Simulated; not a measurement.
Molecular dynamics of Na4Li3Zn4S8, charge -1

The input (input.yaml):

```yaml
accuracy: low
crystal:
  lattice:
    - [-4.061697, -7.035066, 0.0]
    - [6.092546, -3.517533, 0.0]
    - [0.0, 0.0, 6.960327]
  atoms:
    - { symbol: Na, position: [0.75, 0.5, 0.026164] }
    - { symbol: Li, position: [0.5, 0.3333333, 0.356647] }
    - { symbol: Zn, position: [0.5, 0.6666667, 0.611634] }
    - { symbol: S, position: [0.5, 0.3333333, 0.733812] }
    - { symbol: S, position: [0.5, 0.6666667, 0.271743] }
    - { symbol: Na, position: [0.5, 0.0, 0.026164] }
    - { symbol: Li, position: [0.25, 0.8333333, 0.356647] }
    - { symbol: Zn, position: [0.25, 0.1666667, 0.611634] }
    - { symbol: S, position: [0.25, 0.8333333, 0.733812] }
    - { symbol: S, position: [0.25, 0.1666667, 0.271743] }
    - { symbol: Na, position: [0.25, 0.5, 0.026164] }
    - { symbol: Zn, position: [0.0, 0.6666667, 0.611634] }
    - { symbol: S, position: [0.0, 0.3333333, 0.733812] }
    - { symbol: S, position: [0.0, 0.6666667, 0.271743] }
    - { symbol: Na, position: [0.0, 0.0, 0.026164] }
    - { symbol: Li, position: [0.75, 0.8333333, 0.356647] }
    - { symbol: Zn, position: [0.75, 0.1666667, 0.611634] }
    - { symbol: S, position: [0.75, 0.8333333, 0.733812] }
    - { symbol: S, position: [0.75, 0.1666667, 0.271743] }
total_charge: -1
basis:
  ecutwfc: 420.0
kpoints:
  mp_grid: { grid: [1, 1, 1] }
hamiltonian:
  xc: pbe
scf:
  occupations: { method: fermi_dirac, width: 0.05 }
  lower_state_search: "off"
md:
  timestep: 1
  n_steps: 150
  ensemble: nve
  temperature: 1000.0
  initial_velocities: maxwell_boltzmann
  seed: 527291
```

Command:

```bash
$ dft run input.yaml --threads 1 --pin off --max-ram 3072MiB --backend cpu --events-out ev --progress --plain --runs-dir out
```

It starts from an unrelaxed structure (largest force component 0.60 eV/Å).

Output, in part (step lines):

```
md step     0: t =     0.00 fs  T =  1000.0 K  F+E_penalty+E_count = -27065.89601093 eV  E_kin = 2.326680 eV  conserved = -27063.56933095 eV  (11 SCF iters)
md step     1: t =     1.00 fs  T =  1000.3 K  F+E_penalty+E_count = -27065.89666211 eV  E_kin = 2.327319 eV  conserved = -27063.56934293 eV  (7 SCF iters)
md step     2: t =     2.00 fs  T =   998.3 K  F+E_penalty+E_count = -27065.89217206 eV  E_kin = 2.322819 eV  conserved = -27063.56935309 eV  (7 SCF iters)
md step     3: t =     3.00 fs  T =   994.1 K  F+E_penalty+E_count = -27065.88240935 eV  E_kin = 2.313048 eV  conserved = -27063.56936127 eV  (7 SCF iters)
md step     4: t =     4.00 fs  T =   987.6 K  F+E_penalty+E_count = -27065.86728018 eV  E_kin = 2.297913 eV  conserved = -27063.56936691 eV  (7 SCF iters)
md step     5: t =     5.00 fs  T =   978.8 K  F+E_penalty+E_count = -27065.84673628 eV  E_kin = 2.277367 eV  conserved = -27063.56936907 eV  (3 SCF iters)
md step     6: t =     6.00 fs  T =   967.7 K  F+E_penalty+E_count = -27065.82078353 eV  E_kin = 2.251416 eV  conserved = -27063.56936729 eV  (3 SCF iters)
md step     7: t =     7.00 fs  T =   954.2 K  F+E_penalty+E_count = -27065.78949122 eV  E_kin = 2.220130 eV  conserved = -27063.56936170 eV  (2 SCF iters)
[... lines left out ...]
md step   149: t =   149.00 fs  T =   527.3 K  F+E_penalty+E_count = -27064.79580779 eV  E_kin = 1.226807 eV  conserved = -27063.56900128 eV  (3 SCF iters)
md step   150: t =   150.00 fs  T =   527.8 K  F+E_penalty+E_count = -27064.79708688 eV  E_kin = 1.228081 eV  conserved = -27063.56900609 eV  (7 SCF iters)
```

The steps, from the saved trajectory:

```csv
time (fs),T (K),potential energy less start (eV),conserved less start (meV/atom)
0.0,1000,0.000,0.00
5.0,979,0.049,0.00
10.0,901,0.231,0.00
15.0,779,0.515,0.01
20.0,644,0.828,0.02
25.0,529,1.097,0.02
30.0,446,1.289,0.03
35.0,401,1.394,0.03
40.0,393,1.412,0.02
45.0,415,1.362,0.02
50.0,454,1.271,0.02
55.0,499,1.165,0.01
60.0,541,1.069,0.01
65.0,566,1.010,0.01
70.0,571,0.997,0.01
75.0,565,1.013,0.02
80.0,566,1.009,0.02
85.0,589,0.956,0.02
90.0,624,0.875,0.01
95.0,646,0.824,0.01
100.0,644,0.827,0.01
105.0,633,0.853,0.02
110.0,638,0.842,0.02
115.0,664,0.782,0.01
120.0,686,0.732,0.00
125.0,675,0.756,0.00
130.0,630,0.861,0.01
135.0,577,0.986,0.02
140.0,541,1.068,0.02
145.0,528,1.098,0.02
150.0,528,1.099,0.02
```

The run went to its last step. The conserved energy stayed within 0.026 meV per atom of its start (net change 0.017 meV per atom), so the integration is sound. A run of 0.15 ps of so small a system gives no equilibrium averages. Limits of this set-up: coarse k mesh, low accuracy level, charged cell in a uniform background, uncorrected.

Mean squared displacements from the first frame to the last, about the centre of mass: Na 0.12 Å², Li 0.09 Å², Zn 0.29 Å², S 0.06 Å².

Last frame:

```xyz
19
Lattice="-4.0617 -7.0351 0.0000 6.0925 -3.5175 0.0000 0.0000 0.0000 6.9603" Properties=species:S:1:pos:R:3
Na -0.081 -7.468 0.380
Li -0.172 -4.777 2.655
Zn 2.112 -5.446 4.374
S 0.162 -4.655 5.100
S 1.898 -5.692 1.965
Na -2.045 -3.263 -0.029
Li 3.867 -4.565 2.561
Zn 0.252 -2.485 4.156
S 4.131 -4.585 5.544
S -0.143 -2.306 1.934
Na 2.296 -3.439 0.181
Zn 4.142 -2.065 4.242
S 2.064 -1.372 5.026
S 4.287 -2.325 1.865
Na 0.131 0.001 0.404
Li 2.091 -7.976 2.183
Zn -2.620 -6.478 4.022
S 2.099 -8.365 4.982
S -2.106 -5.744 1.920
```

Run time: 5.6 min on 1 thread of AMD EPYC 7R43 64-Core Processor (Zen 3) (shared host), peak memory 0.54 GiB.
